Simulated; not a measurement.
**PbSe: a line through a two-coordinate scan**

How does the energy of PbSe (Fm-3m, No. 225; 2 atoms in the cell) vary with c/a of the conventional cell, at volume per atom = 28.16 Å³?

Program: an electronic-structure code. Level of theory: DFT PBE+D3(BJ), scalar-relativistic, plane waves, PAW. These are calculated values, not measurements.

71 further runs of the same task are left out: 71 set aside as unsound or not needed.

### Step 1. Starting point

It takes space group Fm-3m (No. 225, cubic). The conventional cell has a = 6.134 Å, b = 6.134 Å, c = 6.134 Å, α = 90.00°, β = 90.00°, γ = 90.00°. Pb (site symmetry m-3m) has 6 Se at 3.07 Å as nearest neighbours. Se (site symmetry m-3m) is surrounded by 6 Pb at 3.07 Å.

Coordinates:

```
CELL_PARAMETERS angstrom
0.00000 3.06709 3.06709
3.06709 0.00000 3.06709
3.06709 3.06709 0.00000
ATOMIC_POSITIONS crystal
Pb 0.00000 0.00000 0.00000
Se 0.50000 0.50000 0.50000
```

It is the result of an earlier relaxation at this level (volume 28.85 Å³/atom; gap on the mesh: 0.31 eV).

### Step 2. Plan of the line

The energy is mapped over volume and the cell's shape.

First coordinate, volume per atom: 11 values from 25.39 to 32.31 Å³. Second coordinate, c/a of the conventional cell: 11 values from 0.923 to 1.083.

Nothing else is relaxed (symmetry fixes all fractional coordinates). Energies count from the relaxed crystal. Points are written as (first, second).

### Step 3. Point (28.16 Å³, 0.923)

Contents of input.yaml:

```yaml
crystal:
  lattice:
    - [0.0, 3.1247143112, 2.8841113092]
    - [3.1247143112, 0.0, 2.8841113092]
    - [3.1247143112, 3.1247143112, 0.0]
  atoms:
    - { symbol: Pb, position: [0.0, 0.0, 0.0] }
    - { symbol: Se, position: [0.5, 0.5, 0.5] }
basis:
  ecutwfc: 420
kpoints:
  mp_grid: { grid: [10, 10, 10] }
hamiltonian:
  xc: pbe
  dispersion: d3bj
scf:
  occupations: { method: gaussian, width: 0.03 }
output:
  forces: true
  stress: true
  eigenvalues: true
```

Command:

```bash
dft run input.yaml --threads 1 --pin off --max-ram 2048MiB --backend cpu --events-out ev --progress --plain --runs-dir out
```

The log of the run (excerpt; [...] marks lines left out):

```text
Warning: RAYON_NUM_THREADS=1 ignored (pool sized by the plan → 1); use --threads N
[...]
Pseudopotentials: kind: paw
Pseudopotential: Pb, paw, valence charge 14, recommended cutoff 420 eV (normal), Pb.paw
Pseudopotential: Se, paw, valence charge 16, recommended cutoff 420 eV (normal), Se.paw
Functional definition: PBE
[...]
Crystal: 2 atoms, lattice volume = 56.320 Å³
Basis set: ecut = 420 eV, 1121 PW (Γ), exchange–correlation on 60×60×60 points (8 copies of the dense FFT grid, shifted against one another)
Bands: 19, of which v1, the nominal top of the filled ones, is band 15 counted from 1 (14 counted from 0)
Symmetry: 16 space group operations
Space group: I4/mmm (ITA 139), of the structure as read, at distance tolerance 3.8e-5 Å
k-points: 102 of 1000
[...]
SCF iter   1: F=—  HF=-17377.219175 eV  |F-HF|=—  |Δ(HF+E_count)|=         —  Δρ=9.65e-4  dr2=5.56e-4  ethr=1.77e-3  ⟨swp⟩=6.2  Hψ=9541  notcnv=0
[...]
SCF iter   7: F=-17377.218275 eV  HF=-17377.218275 eV  |F-HF|=5.07e-9  |Δ(HF+E_count)|=   1.52e-7  Δρ=2.76e-6  dr2=4.01e-9  ethr=3.33e-10  ⟨swp⟩=5.3  Hψ=8521  notcnv=0
[...]
SCF converged after 7 iterations
Free energy (F): -17377.218275 eV
[...]
E sigma→0 (E₀):  -17377.218213 eV
Entropy (-TS):   -0.000123 eV (-0.062 meV/atom)
Fermi energy:    9.524558 eV
[...]
--- Forces (eV/Å), atoms counted from 1 ---
  atom   1  Pb     0.00000000     0.00000000     0.00000000
  atom   2  Se     0.00000000     0.00000000    -0.00000000
[...]
--- Stress (GPa, compression-positive) ---
       -1.909553       0.000000       0.000000
        0.000000      -1.909553       0.000000
        0.000000       0.000000      10.950337
  P = ⅓ Tr σ = 2.3771 GPa (23.771 kbar)
--- Band table (eV; the first three rows and the last of 102) ---
  k-point 0: bands = ["-37.9615", "-37.9569", "-37.9569", "-37.9558", "-37.9539", "-7.5639", "-7.5576", "-7.5464", "-7.5424", "-7.5424", "-4.4466", "3.1136", "6.8348", "7.5965", "7.5965", "13.4805", "13.4805", "15.4761", "15.6892"]
[...]
```

Wall time 3.2 s (1 thread of Intel Xeon Platinum 8559C (Emerald Rapids), shared host); peak memory 0.52 GiB.

On the map this point reads 61 meV/atom.

### Step 4. Point (28.16 Å³, 0.938)

input.yaml: that of step 3 with these lines changed.

```diff
@@ -2,5 +2,5 @@
   lattice:
-    - [0.0, 3.1247143112, 2.8841113092]
-    - [3.1247143112, 0.0, 2.8841113092]
-    - [3.1247143112, 3.1247143112, 0.0]
+    - [0.0, 3.1080789227, 2.9150672216]
+    - [3.1080789227, 0.0, 2.9150672216]
+    - [3.1080789227, 3.1080789227, 0.0]
   atoms:
```

Command:

```bash
dft run input.yaml --threads 1 --pin off --max-ram 2048MiB --backend cpu --events-out ev --progress --plain --runs-dir out
```

The log of the run (excerpt; [...] marks lines left out):

```text
Warning: RAYON_NUM_THREADS=1 ignored (pool sized by the plan → 1); use --threads N
[...]
[... 4 set-up lines as earlier in the session ...]
[...]
Crystal: 2 atoms, lattice volume = 56.320 Å³
Basis set: ecut = 420 eV, 1097 PW (Γ), exchange–correlation on 60×60×60 points (8 copies of the dense FFT grid, shifted against one another)
Bands: 19, of which v1, the nominal top of the filled ones, is band 15 counted from 1 (14 counted from 0)
[... 2 set-up lines as earlier in the session ...]
k-points: 102 of 1000
[...]
SCF iter   1: F=—  HF=-17377.262111 eV  |F-HF|=—  |Δ(HF+E_count)|=         —  Δρ=8.33e-4  dr2=4.20e-4  ethr=1.77e-3  ⟨swp⟩=6.2  Hψ=9591  notcnv=0
[...]
SCF iter   6: F=-17377.261240 eV  HF=-17377.261240 eV  |F-HF|=2.16e-9  |Δ(HF+E_count)|=   7.71e-8  Δρ=3.46e-6  dr2=4.34e-9  ethr=3.33e-10  ⟨swp⟩=5.9  Hψ=9217  notcnv=0
[...]
SCF converged after 6 iterations
Free energy (F): -17377.261240 eV
[...]
E sigma→0 (E₀):  -17377.261234 eV
Entropy (-TS):   -0.000012 eV (-0.006 meV/atom)
Fermi energy:    9.501191 eV
[...]
--- Forces (eV/Å), atoms counted from 1 ---
  atom   1  Pb    -0.00000000    -0.00000000     0.00000000
  atom   2  Se     0.00000000     0.00000000     0.00000000
[...]
--- Stress (GPa, compression-positive) ---
       -1.340068       0.000000       0.000000
        0.000000      -1.340068       0.000000
        0.000000       0.000000       8.701770
  P = ⅓ Tr σ = 2.0072 GPa (20.072 kbar)
--- Band table (eV; the first three rows and the last of 102) ---
  k-point 0: bands = ["-37.9619", "-37.9579", "-37.9579", "-37.9579", "-37.9559", "-7.5600", "-7.5556", "-7.5430", "-7.5430", "-7.5416", "-4.4383", "3.0945", "6.9478", "7.5519", "7.5519", "13.5949", "13.5950", "15.1751", "15.7065"]
[...]
```

It took 3.5 s on 1 thread of Intel Xeon Platinum 8559C (Emerald Rapids), shared host; peak memory 0.51 GiB.

Energy on the map's scale: 39 meV/atom.

### Step 5. The run at (28.16 Å³, 0.953)

input.yaml: that of step 4 with these lines changed.

```diff
@@ -2,5 +2,5 @@
   lattice:
-    - [0.0, 3.1080789227, 2.9150672216]
-    - [3.1080789227, 0.0, 2.9150672216]
-    - [3.1080789227, 3.1080789227, 0.0]
+    - [0.0, 3.0915759246, 2.9462718562]
+    - [3.0915759246, 0.0, 2.9462718562]
+    - [3.0915759246, 3.0915759246, 0.0]
   atoms:
```

Command:

```bash
dft run input.yaml --threads 1 --pin off --max-ram 2048MiB --backend cpu --events-out ev --progress --plain --runs-dir out
```

The log of the run (excerpt; [...] marks lines left out):

```text
[...]
SCF converged after 6 iterations
Free energy (F): -17377.293705 eV
[...]
E sigma→0 (E₀):  -17377.293705 eV
Entropy (-TS):   -0.000000 eV (-0.000 meV/atom)
Fermi energy:    9.482794 eV
[...]
--- Forces (eV/Å), atoms counted from 1 ---
  atom   1  Pb     0.00000000     0.00000000     0.00000000
  atom   2  Se    -0.00000000    -0.00000000    -0.00000000
[...]
--- Stress (GPa, compression-positive) ---
       -0.739205       0.000000      -0.000000
        0.000000      -0.739205      -0.000000
       -0.000000      -0.000000       6.589348
  P = ⅓ Tr σ = 1.7036 GPa (17.036 kbar)
--- Band table (eV; the first three rows and the last of 102) ---
  k-point 0: bands = ["-37.9647", "-37.9619", "-37.9612", "-37.9612", "-37.9598", "-7.5566", "-7.5541", "-7.5444", "-7.5444", "-7.5399", "-4.4327", "3.0791", "7.0563", "7.5054", "7.5054", "13.7117", "13.7117", "14.8850", "15.7267"]
[...]
```

It took 3.2 s on 1 thread of Intel Xeon Platinum 8559C (Emerald Rapids), shared host; peak memory 0.49 GiB.

Energy on the map's scale: 23 meV/atom.

### Step 6. Grid point (28.16 Å³, 0.968)

input.yaml: that of step 5 with these lines changed.

```diff
@@ -2,5 +2,5 @@
   lattice:
-    - [0.0, 3.0915759246, 2.9462718562]
-    - [3.0915759246, 0.0, 2.9462718562]
-    - [3.0915759246, 3.0915759246, 0.0]
+    - [0.0, 3.0751003301, 2.9779271597]
+    - [3.0751003301, 0.0, 2.9779271597]
+    - [3.0751003301, 3.0751003301, 0.0]
   atoms:
@@ -21 +21,5 @@
   eigenvalues: true
+  write_density: true
+  write_potential: true
+  elf: true
+  volumetric_format: npy
```

Command:

```bash
dft run input.yaml --threads 1 --pin off --max-ram 2048MiB --backend cpu --events-out ev --progress --plain --runs-dir out
```

The log of the run:

```text
[... 31 lines left out ...]
SCF 1 converged in 6 iterations: F = -17377.316347 eV  dr2 = 1.39e-9
  Residual-converged pass: ⟨swp⟩=1.0  Hψ=2350  notcnv=0  max |occ|·‖R‖ = 7.0e-9 eV (tolerance 1.0e-8 eV)  dr2=1.39e-9  dr2_onsite=5.61e-10  max |Δocc| = 2.1e-14
SCF converged after 6 iterations
Free energy (F): -17377.316347 eV
Harris-Foulkes:  -17377.316347 eV  (|F-HF|=9.39e-10)
Internal energy: -17377.316347 eV  (E = F + TS)
E sigma→0 (E₀):  -17377.316347 eV
Fermi energy:    9.469998 eV
--- Per-component energies (eV) ---
  E_band       = -418.054867
  E_kinetic    = 406.908463
  E_local      = -3500.814668  (includes V_loc(G=0)·N_el)
  E_nonlocal   = -245.945901
  E_hartree    = 1632.833579
  E_xc         = -326.124659
  E_vxc        = -231.940379  (∫ρ·V_xc dr)
  E_paw        = -12314.659133  (= ΣΔE_a)
  E_vpaw       = -111.927106  (= ΣTr[D̂ρ^β])
  E_aug_tail   = -0.000586  (compensation charges beyond the density's cutoff)
  E_ewald      = -3028.762980
  E_disp       = -0.750463  (pairwise vdW)
  E_smearing   = -0.000000  (= −TS)
  E_closure    = -0.000000  (closes the sum)
  Σ components = -17377.316347   (vs F -17377.316347, Δ=0.00e0)
--- Forces (eV/Å), atoms counted from 1 ---
  atom   1  Pb    -0.00000000     0.00000000    -0.00000000
  atom   2  Se     0.00000000     0.00000000    -0.00000000
  max |Σ_I F_I| component: 1.26e-29 eV/Å
--- Stress (GPa, compression-positive) ---
       -0.094982       0.000000       0.000000
        0.000000      -0.094982       0.000000
        0.000000       0.000000       4.654936
  P = ⅓ Tr σ = 1.4883 GPa (14.883 kbar)
--- Band table (eV; the first three rows and the last of 102) ---
  k-point 0: bands = ["-37.9666", "-37.9648", "-37.9634", "-37.9634", "-37.9625", "-7.5530", "-7.5524", "-7.5459", "-7.5459", "-7.5401", "-4.4287", "3.0682", "7.1620", "7.4580", "7.4580", "13.8315", "13.8315", "14.6049", "15.7504"]
  k-point 1: bands = ["-37.9666", "-37.9648", "-37.9634", "-37.9634", "-37.9625", "-7.5546", "-7.5514", "-7.5451", "-7.5429", "-7.5411", "-4.3502", "2.7853", "7.2585", "7.4745", "7.6034", "13.1519", "13.3689", "13.9917", "15.6743"]
  k-point 2: bands = ["-37.9666", "-37.9647", "-37.9634", "-37.9634", "-37.9625", "-7.5603", "-7.5530", "-7.5472", "-7.5357", "-7.5336", "-4.1262", "2.1101", "7.4083", "7.5262", "8.0147", "11.9751", "12.4932", "12.9711", "15.6655"]
  k-point 101: bands = ["-37.9666", "-37.9647", "-37.9633", "-37.9633", "-37.9626", "-7.6910", "-7.5738", "-7.5296", "-7.4948", "-7.4948", "-2.8180", "1.8315", "4.1439", "5.9264", "5.9264", "12.8605", "14.8995", "14.8995", "15.7178"]
```

Wall time 4 s (1 thread of Intel Xeon Platinum 8559C (Emerald Rapids), shared host); peak memory 0.51 GiB.

The maps below are laid out on this run's own conventional cell (a, b, c = 4.349, 4.349, 5.956 Å).

Density in a lattice plane of the grid's cell (edges 4.35 and 5.96 Å, at 0.000 of the third edge), which holds Pb and Se.

Values in e/Å³, 12 rows by 8 columns:
```
 4.67  2.04  0.32  0.06  0.04  0.06  0.32  2.04
 0.70  0.40  0.12  0.04  0.03  0.04  0.12  0.40
 0.26  0.18  0.07  0.03  0.02  0.03  0.07  0.18
 0.58  0.39  0.14  0.04  0.02  0.04  0.14  0.39
 7.44  1.57  0.31  0.08  0.04  0.08  0.31  1.57
45.31  5.33  0.44  0.10  0.05  0.10  0.44  5.33
 7.44  1.57  0.31  0.08  0.04  0.08  0.31  1.57
 0.58  0.39  0.14  0.04  0.02  0.04  0.14  0.39
 0.26  0.18  0.07  0.03  0.02  0.03  0.07  0.18
 0.70  0.40  0.12  0.04  0.03  0.04  0.12  0.40
 4.67  2.04  0.32  0.06  0.04  0.06  0.32  2.04
10.28  4.02  0.50  0.08  0.05  0.08  0.50  4.02
```
Columns run along the first of these edges and rows up along the second, over one cell in 8 and 12 even steps from the bottom left corner. Atoms in the plane (fractional): Pb at (0.00, 0.00), Se at (0.00, 0.50).

ELF in the same plane.

Ten even steps from ' ' (0.00) to '@' (0.78):
```
    ::==++--::..      ..::--++==::  
::--==++==--..          ..--==++==--
++++====--::..          ..::--====++
------::::..              ..::::----
====--::::..              ..::::--==
%%%%##**++--..          ..--++**##%%
@@@@@@@@%%**--..      ..--**%%@@@@@@
%%@@@@@@@@%%++::      ::++%%@@@@@@@@
--++%%@@@@%%**::..  ..::**%%@@@@%%++
..::**@@@@@@**--..  ..--**@@@@@@**::
--++%%@@@@%%**::..  ..::**%%@@@@%%++
%%@@@@@@@@%%++::      ::++%%@@@@@@@@
@@@@@@@@%%**--..      ..--**%%@@@@@@
%%%%##**++--..          ..--++**##%%
====--::::..              ..::::--==
------::::..              ..::::----
++++====--::..          ..::--====++
::--==++==--..          ..--==++==--
    ::==++--::..      ..::--++==::  
    ..==++==::..      ..::==++==..  
```
Columns run along the first of these edges and rows up along the second, over one cell in 18 and 20 even steps from the bottom left corner. Atoms in the plane (fractional): Pb at (0.00, 0.00), Se at (0.00, 0.50).

Both are smooth fields of the valence electrons: close to the nuclei they are not physical.

Maxima of ELF outside the ion cores: 0.80 in the shell around Se, 0.8 Å from Se.

That is 12 meV/atom from the zero.

### Step 7. The run at (28.16 Å³, 0.984)

input.yaml: that of step 6 with these lines changed.

```diff
@@ -2,5 +2,5 @@
   lattice:
-    - [0.0, 3.0751003301, 2.9779271597]
-    - [3.0751003301, 0.0, 2.9779271597]
-    - [3.0751003301, 3.0751003301, 0.0]
+    - [0.0, 3.058659549, 3.0100268622]
+    - [3.058659549, 0.0, 3.0100268622]
+    - [3.058659549, 3.058659549, 0.0]
   atoms:
```

Command:

```bash
dft run input.yaml --threads 1 --pin off --max-ram 2048MiB --backend cpu --events-out ev --progress --plain --runs-dir out
```

The log of the run (excerpt; [...] marks lines left out):

```text
[...]
SCF converged after 6 iterations
Free energy (F): -17377.329596 eV
[...]
E sigma→0 (E₀):  -17377.329596 eV
Fermi energy:    9.462599 eV
[...]
--- Forces (eV/Å), atoms counted from 1 ---
  atom   1  Pb     0.00000000     0.00000000     0.00000000
  atom   2  Se    -0.00000000    -0.00000000    -0.00000000
[...]
--- Stress (GPa, compression-positive) ---
        0.592738       0.000000      -0.000000
        0.000000       0.592738      -0.000000
       -0.000000      -0.000000       2.896737
  P = ⅓ Tr σ = 1.3607 GPa (13.607 kbar)
--- Band table (eV; the first three rows and the last of 102) ---
  k-point 0: bands = ["-37.9677", "-37.9668", "-37.9649", "-37.9649", "-37.9645", "-7.5506", "-7.5494", "-7.5473", "-7.5473", "-7.5421", "-4.4262", "3.0616", "7.2644", "7.4102", "7.4102", "13.9541", "13.9541", "14.3353", "15.7776"]
[...]
```

Run time: 3.9 s. Hardware: 1 thread of Intel Xeon Platinum 8559C (Emerald Rapids), shared host; peak memory 0.51 GiB.

The maps below are laid out on this run's own conventional cell (a, b, c = 4.326, 4.326, 6.020 Å).

Density in a lattice plane of the grid's cell (edges 4.33 and 6.02 Å, at 0.000 of the third edge), which holds Pb and Se.

Values in e/Å³, 12 rows by 8 columns:
```
 4.60  2.03  0.32  0.07  0.04  0.07  0.32  2.03
 0.67  0.38  0.11  0.04  0.03  0.04  0.11  0.38
 0.24  0.17  0.07  0.03  0.02  0.03  0.07  0.17
 0.56  0.38  0.14  0.04  0.03  0.04  0.14  0.38
 7.23  1.56  0.32  0.08  0.04  0.08  0.32  1.56
45.31  5.42  0.45  0.10  0.05  0.10  0.45  5.42
 7.23  1.56  0.32  0.08  0.04  0.08  0.32  1.56
 0.56  0.38  0.14  0.04  0.03  0.04  0.14  0.38
 0.24  0.17  0.07  0.03  0.02  0.03  0.07  0.17
 0.67  0.38  0.11  0.04  0.03  0.04  0.11  0.38
 4.60  2.03  0.32  0.07  0.04  0.07  0.32  2.03
10.28  4.06  0.51  0.09  0.05  0.09  0.51  4.06
```
Columns run along the first of these edges and rows up along the second, over one cell in 8 and 12 even steps from the bottom left corner. Atoms in the plane (fractional): Pb at (0.00, 0.00), Se at (0.00, 0.50).

ELF in the same plane.

Ten even steps from ' ' (0.00) to '@' (0.78):
```
    ::==++==::..      ..::==++==::  
::--==++==--..          ..--==++==--
++++====--::..          ..::--====++
------::::..              ..::::----
==----::::..              ..::::----
%%%%##**++--..          ..--++**##%%
@@@@@@@@%%**--..      ..--**%%@@@@@@
%%@@@@@@@@%%++::      ::++%%@@@@@@@@
--++%%@@@@%%**::..  ..::**%%@@@@%%++
..::**@@@@@@**--..  ..--**@@@@@@**::
--++%%@@@@%%**::..  ..::**%%@@@@%%++
%%@@@@@@@@%%++::      ::++%%@@@@@@@@
@@@@@@@@%%**--..      ..--**%%@@@@@@
%%%%##**++--..          ..--++**##%%
==----::::..              ..::::----
------::::..              ..::::----
++++====--::..          ..::--====++
::--==++==--..          ..--==++==--
    ::==++==::..      ..::==++==::  
    ..==++==::..      ..::==++==..  
```
Columns run along the first of these edges and rows up along the second, over one cell in 18 and 20 even steps from the bottom left corner. Atoms in the plane (fractional): Pb at (0.00, 0.00), Se at (0.00, 0.50).

Both are smooth fields of the valence electrons: close to the nuclei they are not physical.

Outside the cores ELF peaks at 0.80 in the shell around Se, 0.8 Å from Se.

That is 4.9 meV/atom from the zero.

### Step 8. Grid point (28.16 Å³, 1.000)

Contents of input.yaml:

```yaml
crystal:
  lattice:
    - [0.0, 3.0423619686, 3.0423619686]
    - [3.0423619686, 0.0, 3.0423619686]
    - [3.0423619686, 3.0423619686, 0.0]
  atoms:
    - { symbol: Pb, position: [0.0, 0.0, 0.0] }
    - { symbol: Se, position: [0.5, 0.5, 0.5] }
basis:
  ecutwfc: 420
kpoints:
  mp_grid: { grid: [10, 10, 10] }
hamiltonian:
  xc: pbe
  dispersion: d3bj
scf:
  occupations: { method: gaussian, width: 0.03 }
output:
  forces: true
  stress: true
  eigenvalues: true
```

Command:

```bash
dft run input.yaml --threads 1 --pin off --max-ram 2048MiB --backend cpu --events-out ev --progress --plain --runs-dir out
```

The log of the run (excerpt; [...] marks lines left out):

```text
Warning: RAYON_NUM_THREADS=1 ignored (pool sized by the plan → 1); use --threads N
[...]
[... 4 set-up lines as earlier in the session ...]
[...]
Crystal: 2 atoms, lattice volume = 56.320 Å³
Basis set: ecut = 420 eV, 1067 PW (Γ), exchange–correlation on 60×60×60 points (8 copies of the dense FFT grid, shifted against one another)
Bands: 19, of which v1, the nominal top of the filled ones, is band 15 counted from 1 (14 counted from 0)
Symmetry: 48 space group operations
Space group: Fm-3m (ITA 225), of the structure as read, at distance tolerance 3.8e-5 Å
k-points: 47 of 1000
[...]
SCF iter   1: F=—  HF=-17377.334694 eV  |F-HF|=—  |Δ(HF+E_count)|=         —  Δρ=5.85e-4  dr2=2.01e-4  ethr=1.77e-3  ⟨swp⟩=6.2  Hψ=4390  notcnv=0
[...]
SCF iter   6: F=-17377.333882 eV  HF=-17377.333882 eV  |F-HF|=1.43e-8  |Δ(HF+E_count)|=   1.03e-7  Δρ=4.90e-6  dr2=1.22e-8  ethr=3.33e-10  ⟨swp⟩=5.3  Hψ=3837  notcnv=0
[...]
SCF converged after 6 iterations
Free energy (F): -17377.333882 eV
[...]
E sigma→0 (E₀):  -17377.333882 eV
Fermi energy:    9.460248 eV
[...]
--- Forces (eV/Å), atoms counted from 1 ---
  atom   1  Pb    -0.00000000     0.00000000    -0.00000000
  atom   2  Se     0.00000000    -0.00000000     0.00000000
[...]
--- Stress (GPa, compression-positive) ---
        1.318994       0.000000       0.000000
        0.000000       1.318994       0.000000
        0.000000       0.000000       1.318994
  P = ⅓ Tr σ = 1.3190 GPa (13.190 kbar)
--- Band table (eV; the first three rows and the last of 47) ---
  k-point 0: bands = ["-37.9678", "-37.9678", "-37.9653", "-37.9653", "-37.9653", "-7.5485", "-7.5485", "-7.5485", "-7.5455", "-7.5455", "-4.4253", "3.0594", "7.3623", "7.3623", "7.3623", "14.0784", "14.0784", "14.0784", "15.8081"]
[...]
```

It took 1.8 s on 1 thread of Intel Xeon Platinum 8559C (Emerald Rapids), shared host; peak memory 0.48 GiB.

Energy on the map's scale: 2.8 meV/atom.

(Continued in part 2 of 2.)
